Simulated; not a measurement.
Molecular dynamics of Sr₈Cu₃Br₄O₈, charge -1

Input file:

```yaml
accuracy: low
crystal:
  lattice:
    - [-4.047575, -2.336868, 9.443369]
    - [4.047575, -2.336868, 9.443369]
    - [0.0, 4.673737, 9.443369]
  atoms:
    - { symbol: Sr, position: [0.2528363, 0.2528363, 0.2528363] }
    - { symbol: Sr, position: [0.7471637, 0.7471637, 0.7471637] }
    - { symbol: Cu, position: [0.5, 0.5, 0.5] }
    - { symbol: Br, position: [0.0, 0.0, 0.0] }
    - { symbol: O, position: [0.4365221, 0.4365221, 0.4365221] }
    - { symbol: O, position: [0.5634779, 0.5634779, 0.5634779] }
    - { symbol: Sr, position: [0.7528363, 0.7528363, 0.2528363] }
    - { symbol: Sr, position: [0.2471637, 0.2471637, 0.7471637] }
    - { symbol: Br, position: [0.5, 0.5, 0.0] }
    - { symbol: O, position: [0.9365221, 0.9365221, 0.4365221] }
    - { symbol: O, position: [0.0634779, 0.0634779, 0.5634779] }
    - { symbol: Sr, position: [0.7528363, 0.2528363, 0.7528363] }
    - { symbol: Sr, position: [0.2471637, 0.7471637, 0.2471637] }
    - { symbol: Cu, position: [0.0, 0.5, 0.0] }
    - { symbol: Br, position: [0.5, 0.0, 0.5] }
    - { symbol: O, position: [0.9365221, 0.4365221, 0.9365221] }
    - { symbol: O, position: [0.0634779, 0.5634779, 0.0634779] }
    - { symbol: Sr, position: [0.2528363, 0.7528363, 0.7528363] }
    - { symbol: Sr, position: [0.7471637, 0.2471637, 0.2471637] }
    - { symbol: Cu, position: [0.5, 0.0, 0.0] }
    - { symbol: Br, position: [0.0, 0.5, 0.5] }
    - { symbol: O, position: [0.4365221, 0.9365221, 0.9365221] }
    - { symbol: O, position: [0.5634779, 0.0634779, 0.0634779] }
total_charge: -1
basis:
  ecutwfc: 420.0
kpoints:
  mp_grid: { grid: [1, 1, 1] }
hamiltonian:
  xc: pbesol
scf:
  occupations: { method: fermi_dirac, width: 0.05 }
  lower_state_search: "off"
md:
  timestep: 1
  n_steps: 100
  ensemble: nvt_nose_hoover
  temperature: 500.0
  initial_velocities: maxwell_boltzmann
  seed: 388853
  nose_hoover: { tau: 100.0, chain_length: 1 }
```

Command:

```bash
$ dft run input.yaml --threads 1 --pin off --max-ram 3072MiB --backend cpu --events-out ev --progress --plain --runs-dir out
```

It starts from an unrelaxed structure (largest force component 1.03 eV/Å).

Output, in part (step lines):

```
md step     0: t =     0.00 fs  T =   500.0 K  F+E_penalty+E_count = -63157.11343649 eV  E_kin = 1.421860 eV  conserved = -63155.69157650 eV  (15 SCF iters)
md step     1: t =     1.00 fs  T =   502.6 K  F+E_penalty+E_count = -63157.12073112 eV  E_kin = 1.429142 eV  conserved = -63155.69158880 eV  (10 SCF iters)
md step     2: t =     2.00 fs  T =   503.0 K  F+E_penalty+E_count = -63157.12188163 eV  E_kin = 1.430294 eV  conserved = -63155.69158550 eV  (10 SCF iters)
md step     3: t =     3.00 fs  T =   501.2 K  F+E_penalty+E_count = -63157.11696989 eV  E_kin = 1.425400 eV  conserved = -63155.69156544 eV  (10 SCF iters)
md step     4: t =     4.00 fs  T =   497.5 K  F+E_penalty+E_count = -63157.10634635 eV  E_kin = 1.414810 eV  conserved = -63155.69152820 eV  (10 SCF iters)
md step     5: t =     5.00 fs  T =   492.0 K  F+E_penalty+E_count = -63157.09063456 eV  E_kin = 1.399150 eV  conserved = -63155.69147421 eV  (3 SCF iters)
md step     6: t =     6.00 fs  T =   485.0 K  F+E_penalty+E_count = -63157.07071905 eV  E_kin = 1.379306 eV  conserved = -63155.69140547 eV  (4 SCF iters)
md step     7: t =     7.00 fs  T =   477.0 K  F+E_penalty+E_count = -63157.04771335 eV  E_kin = 1.356391 eV  conserved = -63155.69132542 eV  (3 SCF iters)
[... lines left out ...]
md step   100: t =   100.00 fs  T =   344.7 K  F+E_penalty+E_count = -63156.49586932 eV  E_kin = 0.980121 eV  conserved = -63155.69107344 eV  (11 SCF iters)
```

The steps, from the saved trajectory:

```
time (fs)  T (K)  potential energy less start (eV)  conserved less start (meV/atom)
      0.0    500                             0.000                             0.00
      3.0    501                            -0.004                             0.00
      6.0    485                             0.043                             0.01
      9.0    459                             0.116                             0.02
     12.0    437                             0.180                             0.03
     15.0    427                             0.208                             0.03
     18.0    432                             0.196                             0.02
     21.0    443                             0.164                             0.01
     24.0    452                             0.142                             0.01
     27.0    450                             0.148                             0.01
     30.0    438                             0.185                             0.01
     33.0    419                             0.240                             0.02
     36.0    400                             0.298                             0.02
     39.0    384                             0.345                             0.02
     42.0    375                             0.374                             0.02
     45.0    370                             0.392                             0.02
     48.0    364                             0.411                             0.01
     51.0    352                             0.449                             0.01
     54.0    330                             0.518                             0.01
     57.0    296                             0.620                             0.01
     60.0    253                             0.745                             0.02
     63.0    212                             0.868                             0.03
     66.0    182                             0.957                             0.03
     69.0    174                             0.986                             0.04
     72.0    188                             0.949                             0.03
     75.0    220                             0.866                             0.02
     78.0    255                             0.775                             0.01
     81.0    282                             0.708                             0.00
     84.0    296                             0.680                             0.01
     87.0    298                             0.685                             0.01
     90.0    296                             0.706                             0.02
     93.0    297                             0.715                             0.03
     96.0    310                             0.695                             0.03
     99.0    334                             0.641                             0.02
```

The run went to its last step. The conserved energy stayed within 0.036 meV per atom of its start (net change 0.022 meV per atom), so the integration is sound. The mean temperature of the second half is 46 % below the set value. A run of 0.1 ps of so small a system gives no equilibrium averages. Limits of this set-up: coarse k mesh, low accuracy level, charged cell in a uniform background, uncorrected.

Mean squared displacements from the first frame to the last, about the centre of mass: Sr 0.04 Å², Cu 0.02 Å², Br 0.09 Å², O 0.05 Å².

Last frame:

```xyz
23
Lattice="-4.0476 -2.3369 9.4434 4.0476 -2.3369 9.4434 0.0000 4.6737 9.4434" Properties=species:S:1:pos:R:3
Sr -0.086 0.064 7.235
Sr -0.024 -0.001 21.326
Cu -0.069 -0.032 14.159
Br 0.101 -0.253 0.098
O -0.104 -0.148 12.247
O 0.115 0.008 15.917
Sr -0.009 -2.388 16.886
Sr 0.109 2.235 11.575
Br 0.015 -2.323 9.122
O -0.039 -2.376 21.651
O -0.017 2.436 6.855
Sr -2.101 1.125 16.481
Sr 2.109 -1.257 11.774
Cu 1.844 -1.056 4.800
Br -2.089 1.213 9.335
O -2.261 1.169 21.971
O 2.087 -1.000 6.623
Sr 2.056 1.169 16.551
Sr -2.189 -1.036 11.562
Cu -1.919 -1.149 4.654
Br 2.291 1.347 9.661
O 2.121 1.118 21.746
O -2.184 -1.037 6.478
```

Run time: 7.8 min on 1 thread of Arm Neoverse V1, on a shared host, peak memory 0.75 GiB.
